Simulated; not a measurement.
# Cu3O2 (I4/mmm): reference runs

Reference runs on Cu3O2: the cell as given and a disturbed copy.

Program: an electronic-structure code. These are calculated values, not measurements. Logs are shortened: lines on timing, memory, paths and dates and some standing lists are left out, and cuts for length are marked.

**1. Starting point**

Symmetry: I4/mmm, No. 139, tetragonal system. The conventional cell has a = 4.046 Å, b = 4.046 Å, c = 7.347 Å, α = 90.00°, β = 90.00°, γ = 90.00°. Cu (site symmetry 4/mmm) is surrounded by 4 O at 2.02 Å. Cu (site symmetry -4m2) has 2 O at 1.84 Å as nearest neighbours. O (site symmetry mmm) has 4 Cu at 1.84 to 2.02 Å as nearest neighbours.

The cell comes from a database or a generator and needn't be the stable form of this composition.

**2. Single point, PBE**

The input, input.yaml:

```yaml
crystal:
  lattice:
    - [-2.022982, 2.022982, 3.673617]
    - [2.022982, -2.022982, 3.673617]
    - [2.022982, 2.022982, -3.673617]
  atoms:
    - { symbol: Cu, position: [0.0, 0.0, 0.0] }
    - { symbol: Cu, position: [0.75, 0.25, 0.5] }
    - { symbol: Cu, position: [0.25, 0.75, 0.5] }
    - { symbol: O, position: [0.5, 0.0, 0.5] }
    - { symbol: O, position: [0.0, 0.5, 0.5] }
hamiltonian:
  xc: pbe
  pseudopotentials: { kind: paw }
kpoints:
  mp_grid: { grid: [9, 9, 9] }
scf:
  occupations: { method: fermi_dirac, width: 0.05 }
output:
  forces: true
  stress: true
  eigenvalues: true
  write_density: true
  write_potential: true
  elf: true
  volumetric_format: npy
```

Potentials or basis: built-in PAW.

The run is started by

```console
dft run input.yaml --threads 2 --pin off --max-ram 5120MiB --backend cpu --events-out ev --progress --plain --runs-dir out
```

Standard output:

```text
Warning: RAYON_NUM_THREADS=2 ignored (pool sized by the plan → 2); use --threads N
Engine: dft, aarch64-unknown-linux-gnu
Pseudopotentials: kind: paw
Pseudopotential: Cu, paw, valence charge 19, recommended cutoff 420 eV (normal), Cu.paw
Pseudopotential: O, paw, valence charge 6, recommended cutoff 420 eV (normal), O.paw
Functional definition: PBE
  parameter kappa = 0.804
  parameter beta = 0.06672455060314922
  exchange = pbe_x(kappa = kappa, mu = beta*pi^2/3)
  correlation = pbe_c(beta = beta)
Crystal: 5 atoms, lattice volume = 60.136 Å³
Basis set: ecut = 420 eV, 1209 PW (Γ), exchange–correlation on 64×64×64 points (8 copies of the dense FFT grid, shifted against one another)
Bands: 42, of which v1, the nominal top of the filled ones, is band 35 counted from 1 (34 counted from 0)
Symmetry: 16 space group operations
Space group: I4/mmm (ITA 139), of the structure as read, at distance tolerance 3.9e-5 Å
k-points: 75 of 729
Non-local potential: Cu, projectors of the file, l = 0: 3, l = 1: 2, l = 2: 3, l = 3: 1
Non-local potential: O, projectors of the file, l = 0: 2, l = 1: 2, l = 2: 1
PAW form: soft (Blöchl's): semilocal exchange-correlation on the pseudo side does not see the compensation charge
PAW one-centre angular grid: Cu, 590 points (default); XC on 64 Gauss nodes
PAW one-centre angular grid: O, 110 points (default); XC on 64 Gauss nodes
Initial density: superposition of atomic densities (neutral atoms: chi_scale 0, normalization atom), corrected by the library's trained network
Initial wavefunctions: pseudopotential atomic-orbital guess
Functional: x = pbe(κ = 0.804, μ = 0.2195149727645171), c = pbe(β = 0.06672455060314922)
SCF iter   1: F=—  HF=-21006.988411 eV  |F-HF|=—  |Δ(HF+E_count)|=         —  Δρ=6.82e-3  dr2=1.97e-2  ethr=1.77e-3  ⟨swp⟩=6.0  Hψ=11895  notcnv=0  defer=7
preconditioner: auto → LDOS  [metal: Δε(μ)=0.016 eV  Ē_g=10.892 eV  σ=0.050 eV  W_gap=0.08  n_scr=22 (ndim 8)  ℏωp=32.1 eV  f_vac=0.087  D(μ)=1.97/eV (n_scr^D=14)  β→1.0]
SCF iter   2: F=—  HF=-21006.985188 eV  |F-HF|=—  |Δ(HF+E_count)|=   3.22e-3  Δρ=1.52e-3  dr2=7.03e-4  ethr=2.86e-5  ⟨swp⟩=2.0  Hψ=5783  notcnv=0  defer=136
SCF iter   3: F=—  HF=-21006.985555 eV  |F-HF|=—  |Δ(HF+E_count)|=   3.67e-4  Δρ=2.38e-3  dr2=2.01e-3  ethr=1.02e-6  ⟨swp⟩=2.0  Hψ=5520  notcnv=0  defer=136
SCF iter   4: F=—  HF=-21006.985176 eV  |F-HF|=—  |Δ(HF+E_count)|=   3.80e-4  Δρ=5.91e-4  dr2=1.48e-4  ethr=1.02e-6  ⟨swp⟩=2.0  Hψ=5510  notcnv=0  defer=136
SCF iter   5: F=—  HF=-21006.985133 eV  |F-HF|=—  |Δ(HF+E_count)|=   4.32e-5  Δρ=2.64e-4  dr2=2.44e-5  ethr=2.14e-7  ⟨swp⟩=2.0  Hψ=5357  notcnv=0  defer=136
SCF iter   6: F=—  HF=-21006.985124 eV  |F-HF|=—  |Δ(HF+E_count)|=   8.55e-6  Δρ=2.92e-5  dr2=2.65e-7  ethr=3.53e-8  ⟨swp⟩=2.0  Hψ=4586  notcnv=0  defer=136
SCF iter   7: F=-21006.985124 eV  HF=-21006.985124 eV  |F-HF|=8.65e-9  |Δ(HF+E_count)|=   8.12e-8  Δρ=6.57e-6  dr2=1.51e-8  ethr=1.45e-10  ⟨swp⟩=12.0  Hψ=21191  notcnv=0
SCF 1 converged in 7 iterations: F = -21006.985124 eV  dr2 = 1.51e-8
SCF converged after 7 iterations
Free energy (F): -21006.985124 eV
Harris-Foulkes:  -21006.985124 eV  (|F-HF|=8.65e-9)
Internal energy: -21006.968611 eV  (E = F + TS)
E sigma→0 (E₀):  -21006.976867 eV
Entropy (-TS):   -0.016513 eV (-3.303 meV/atom)
Fermi energy:    10.570457 eV
--- Per-component energies (eV) ---
  E_band       = -1392.047713
  E_kinetic    = 1241.568584
  E_local      = -15264.633903  (includes V_loc(G=0)·N_el)
  E_nonlocal   = 1274.665258
  E_hartree    = 6658.265444
  E_xc         = -411.044751
  E_vxc        = -528.104860  (∫ρ·V_xc dr)
  E_paw        = -5308.018627  (= ΣΔE_a)
  E_vpaw       = -1432.071765  (= ΣTr[D̂ρ^β])
  E_aug_tail   = 0.005417  (compensation charges beyond the density's cutoff)
  E_ewald      = -9197.776033
  E_smearing   = -0.016513  (= −TS)
  E_closure    = 0.000000  (closes the sum)
  Σ components = -21006.985124   (vs F -21006.985124, Δ=0.00e0)
--- Forces (eV/Å), atoms counted from 1 ---
  atom   1  Cu    -0.00000000     0.00000000    -0.00000000
  atom   2  Cu     0.00000000     0.00000000     0.00000000
  atom   3  Cu     0.00000000     0.00000000     0.00000000
  atom   4  O      0.00000000     0.00000000     0.00000000
  atom   5  O      0.00000000     0.00000000     0.00000000
  max |Σ_I F_I| component: 1.04e-17 eV/Å
--- Stress (GPa, compression-positive) ---
        0.914425       0.000000       0.000000
        0.000000       0.914425      -0.000000
        0.000000      -0.000000       0.330212
  P = ⅓ Tr σ = 0.7197 GPa (7.197 kbar)
--- Band table (eV; the first three rows and the last of 75) ---
  k-point 0: bands = ["-101.9118", "-101.6083", "-101.6067", "-59.3077", "-59.3077", "-59.2601", "-59.1866", "-59.1854", "-58.9006", "-58.9006", "-58.8879", "-58.8879", "-8.5994", "-7.3710", "3.9911", "5.0043", "5.0043", "5.5634", "5.8787", "7.4920", "7.6050", "7.6050", "7.7126", "8.2349", "8.2349", "8.3577", "8.3892", "8.4676", "8.6987", "8.6987", "8.9646", "9.1276", "9.7900", "9.7900", "10.9701", "11.0427", "15.7298", "15.7298", "17.4853", "17.8007", "21.5255", "21.7927"]
  k-point 1: bands = ["-101.9117", "-101.6082", "-101.6068", "-59.3079", "-59.3077", "-59.2598", "-59.1865", "-59.1856", "-58.9006", "-58.8990", "-58.8895", "-58.8878", "-8.5357", "-7.4035", "3.9215", "4.7955", "5.0389", "5.5697", "5.9736", "7.2344", "7.6152", "7.6509", "7.7777", "7.8421", "7.9301", "8.4078", "8.6525", "8.6797", "8.7093", "8.7330", "9.0540", "9.2542", "9.8299", "9.8774", "10.8025", "11.2365", "14.6837", "16.1611", "17.7998", "18.9050", "21.8675", "21.8836"]
  k-point 2: bands = ["-101.9117", "-101.6079", "-101.6070", "-59.3084", "-59.3077", "-59.2591", "-59.1862", "-59.1861", "-58.9008", "-58.8949", "-58.8936", "-58.8875", "-8.3684", "-7.4842", "3.7475", "4.2980", "5.0670", "5.5892", "5.9181", "6.8936", "7.5970", "7.6626", "7.7516", "7.9017", "7.9578", "8.5000", "8.5259", "8.6620", "8.6826", "8.9070", "8.9082", "9.7530", "9.9271", "10.3472", "10.5505", "11.7024", "13.2303", "17.0368", "18.4742", "19.7872", "20.1965", "22.4178"]
  k-point 74: bands = ["-101.9117", "-101.6082", "-101.6067", "-59.3079", "-59.3078", "-59.2571", "-59.1886", "-59.1864", "-58.9000", "-58.9000", "-58.8883", "-58.8883", "-8.1815", "-7.7437", "2.8981", "5.3047", "5.5324", "6.4954", "6.6957", "7.0293", "7.0776", "7.1706", "7.2974", "7.4321", "7.8503", "8.1815", "8.4389", "8.6196", "8.7551", "8.8218", "8.9060", "9.0810", "9.3369", "10.2686", "10.2828", "14.0254", "15.1481", "16.1579", "16.9764", "18.3954", "20.5829", "23.3208"]
```

Wall time 7.3 s (2 threads of Arm Neoverse V1, shared host); peak memory 0.43 GiB.

Results:

- Free energy: -21006.9851 eV
- Pressure: 0.7 GPa
- Band gap on the k mesh: none (metal or under the smearing width)

Caveat: the pressure holds a Pulay correction of +0.5 GPa for the finite cutoff; an odd number of electrons without spin polarisation forces a metal; a magnetic or distorted state may lie lower; the run has no spin polarisation; semilocal functionals often make such compounds metallic where correlation or magnetic order opens a gap, which also shifts bond lengths. With open d or f shells a metallic result of PBE can be an artefact of self-interaction; +U or a hybrid may open a gap.

**3. Single point, PBE (atoms moved at random, drawn with an rms of 0.05 Å)**

The input, input.yaml:

```yaml
crystal:
  lattice:
    - [-2.022982, 2.022982, 3.673617]
    - [2.022982, -2.022982, 3.673617]
    - [2.022982, 2.022982, -3.673617]
  atoms:
    - { symbol: Cu, position: [0.008646, 0.014122, 0.023824] }
    - { symbol: Cu, position: [0.730476, 0.247799, 0.488209] }
    - { symbol: Cu, position: [0.263405, 0.757175, 0.509104] }
    - { symbol: O, position: [0.504929, -0.003726, 0.501008] }
    - { symbol: O, position: [0.008464, 0.503083, 0.500197] }
hamiltonian:
  xc: pbe
  pseudopotentials: { kind: paw }
kpoints:
  mp_grid: { grid: [9, 9, 9] }
scf:
  occupations: { method: fermi_dirac, width: 0.05 }
output:
  forces: true
  stress: true
  eigenvalues: true
```

Potentials or basis: built-in PAW.

The run is started by

```console
dft run input.yaml --threads 2 --pin off --max-ram 5120MiB --backend cpu --events-out ev --progress --plain --runs-dir out
```

Standard output:

```text
Warning: RAYON_NUM_THREADS=2 ignored (pool sized by the plan → 2); use --threads N
[... 9 set-up lines as earlier in the session ...]
Crystal: 5 atoms, lattice volume = 60.136 Å³
Basis set: ecut = 420 eV, 1209 PW (Γ), exchange–correlation on 64×64×64 points (8 copies of the dense FFT grid, shifted against one another)
[... 37 lines left out ...]
  E_paw        = -5307.890008  (= ΣΔE_a)
  E_vpaw       = -1431.804207  (= ΣTr[D̂ρ^β])
  E_aug_tail   = 0.005531  (compensation charges beyond the density's cutoff)
  E_ewald      = -9190.029700
  E_smearing   = -0.016786  (= −TS)
  E_closure    = 0.000000  (closes the sum)
  Σ components = -21006.901805   (vs F -21006.901805, Δ=0.00e0)
--- Forces (eV/Å), atoms counted from 1 ---
  atom   1  Cu    -0.59450084    -0.24256388     0.02040179
  atom   2  Cu     0.02073837     0.19307199     1.28721869
  atom   3  Cu     0.03302086    -0.04630171    -0.67035783
  atom   4  O      0.04756369     0.10812996     0.02792486
  atom   5  O      0.49317584    -0.01231262    -0.66510867
  max |Σ_I F_I| component: 7.88e-5 eV/Å
--- Stress (GPa, compression-positive) ---
        0.677504      -0.083795       0.110865
       -0.083795       2.091842       0.162592
        0.110864       0.162588       1.787641
  P = ⅓ Tr σ = 1.5190 GPa (15.190 kbar)
--- Band table (eV; the first three rows and the last of 365) ---
  k-point 0: bands = ["-101.9193", "-101.6644", "-101.5565", "-59.3195", "-59.3141", "-59.2724", "-59.2512", "-59.1237", "-58.9480", "-58.9348", "-58.8619", "-58.8410", "-8.6424", "-7.3618", "3.9388", "4.9041", "5.0625", "5.5766", "5.8780", "7.4512", "7.5632", "7.6165", "7.7138", "7.9796", "8.1714", "8.3542", "8.5593", "8.6051", "8.6824", "8.7397", "8.9827", "9.1292", "9.7699", "9.8167", "10.9499", "11.0600", "15.7167", "15.7519", "17.4728", "17.8286", "21.5167", "21.7794"]
  k-point 1: bands = ["-101.9193", "-101.6643", "-101.5565", "-59.3197", "-59.3141", "-59.2716", "-59.2516", "-59.1237", "-58.9479", "-58.9347", "-58.8620", "-58.8411", "-8.5813", "-7.3919", "3.8716", "4.7471", "5.0493", "5.5819", "5.9702", "7.1831", "7.5781", "7.6584", "7.7432", "7.7994", "7.9615", "8.3876", "8.6355", "8.6710", "8.7285", "8.7970", "9.0576", "9.2927", "9.8265", "9.8888", "10.8001", "11.2398", "14.6846", "16.1692", "17.7897", "18.9244", "21.8172", "21.9199"]
  k-point 2: bands = ["-101.9193", "-101.6643", "-101.5565", "-59.3204", "-59.3141", "-59.2696", "-59.2530", "-59.1238", "-58.9478", "-58.9346", "-58.8621", "-58.8412", "-8.4230", "-7.4643", "3.7018", "4.2727", "5.0658", "5.5963", "5.9065", "6.8650", "7.5669", "7.6231", "7.7584", "7.9226", "7.9575", "8.4748", "8.5215", "8.6577", "8.6895", "8.8921", "8.9574", "9.7556", "9.9330", "10.3512", "10.5562", "11.7024", "13.2372", "17.0278", "18.4619", "19.7971", "20.2125", "22.4028"]
  k-point 364: bands = ["-101.9193", "-101.6643", "-101.5565", "-59.3203", "-59.3147", "-59.2677", "-59.2543", "-59.1240", "-58.9478", "-58.9347", "-58.8621", "-58.8412", "-8.2315", "-7.6103", "3.9436", "4.0395", "4.9272", "5.1708", "5.7260", "7.0000", "7.4358", "7.6223", "7.6732", "7.9183", "8.1736", "8.3746", "8.5392", "8.6376", "8.6628", "8.8366", "9.2515", "9.7001", "9.9399", "10.1318", "10.7235", "12.6516", "13.3471", "16.8320", "17.9837", "18.8076", "20.7099", "22.4740"]
```

Wall time 45 s (2 threads of Arm Neoverse V1, shared host); peak memory 0.84 GiB.

Results:

```yaml
Free_energy: -21006.9018 eV
Pressure: 1.5 GPa
Largest_force: 1.302 eV/Å
Band_gap_on_the_k_mesh: none (metal or under the smearing width)
```

Forces in eV/Å, atoms in the order of the input:
```
Cu  -0.595 -0.243  0.020
Cu   0.021  0.193  1.287
Cu   0.033 -0.046 -0.670
O    0.048  0.108  0.028
O    0.493 -0.012 -0.665
```

Levels at points of the mesh, in eV from the Fermi level:
```tsv
k point	band 32	band 33	band 34	band 35	band 36	band 37	band 38	band 39
(0.00, 0.00, 0.00)	-1.45	-0.81	-0.76	0.37	0.48	5.14	5.17	6.89
```

Caveat: the pressure holds a Pulay correction of +0.5 GPa for the finite cutoff; an odd number of electrons without spin polarisation forces a metal; a magnetic or distorted state may lie lower; the run has no spin polarisation; semilocal functionals often make such compounds metallic where correlation or magnetic order opens a gap, which also shifts bond lengths.
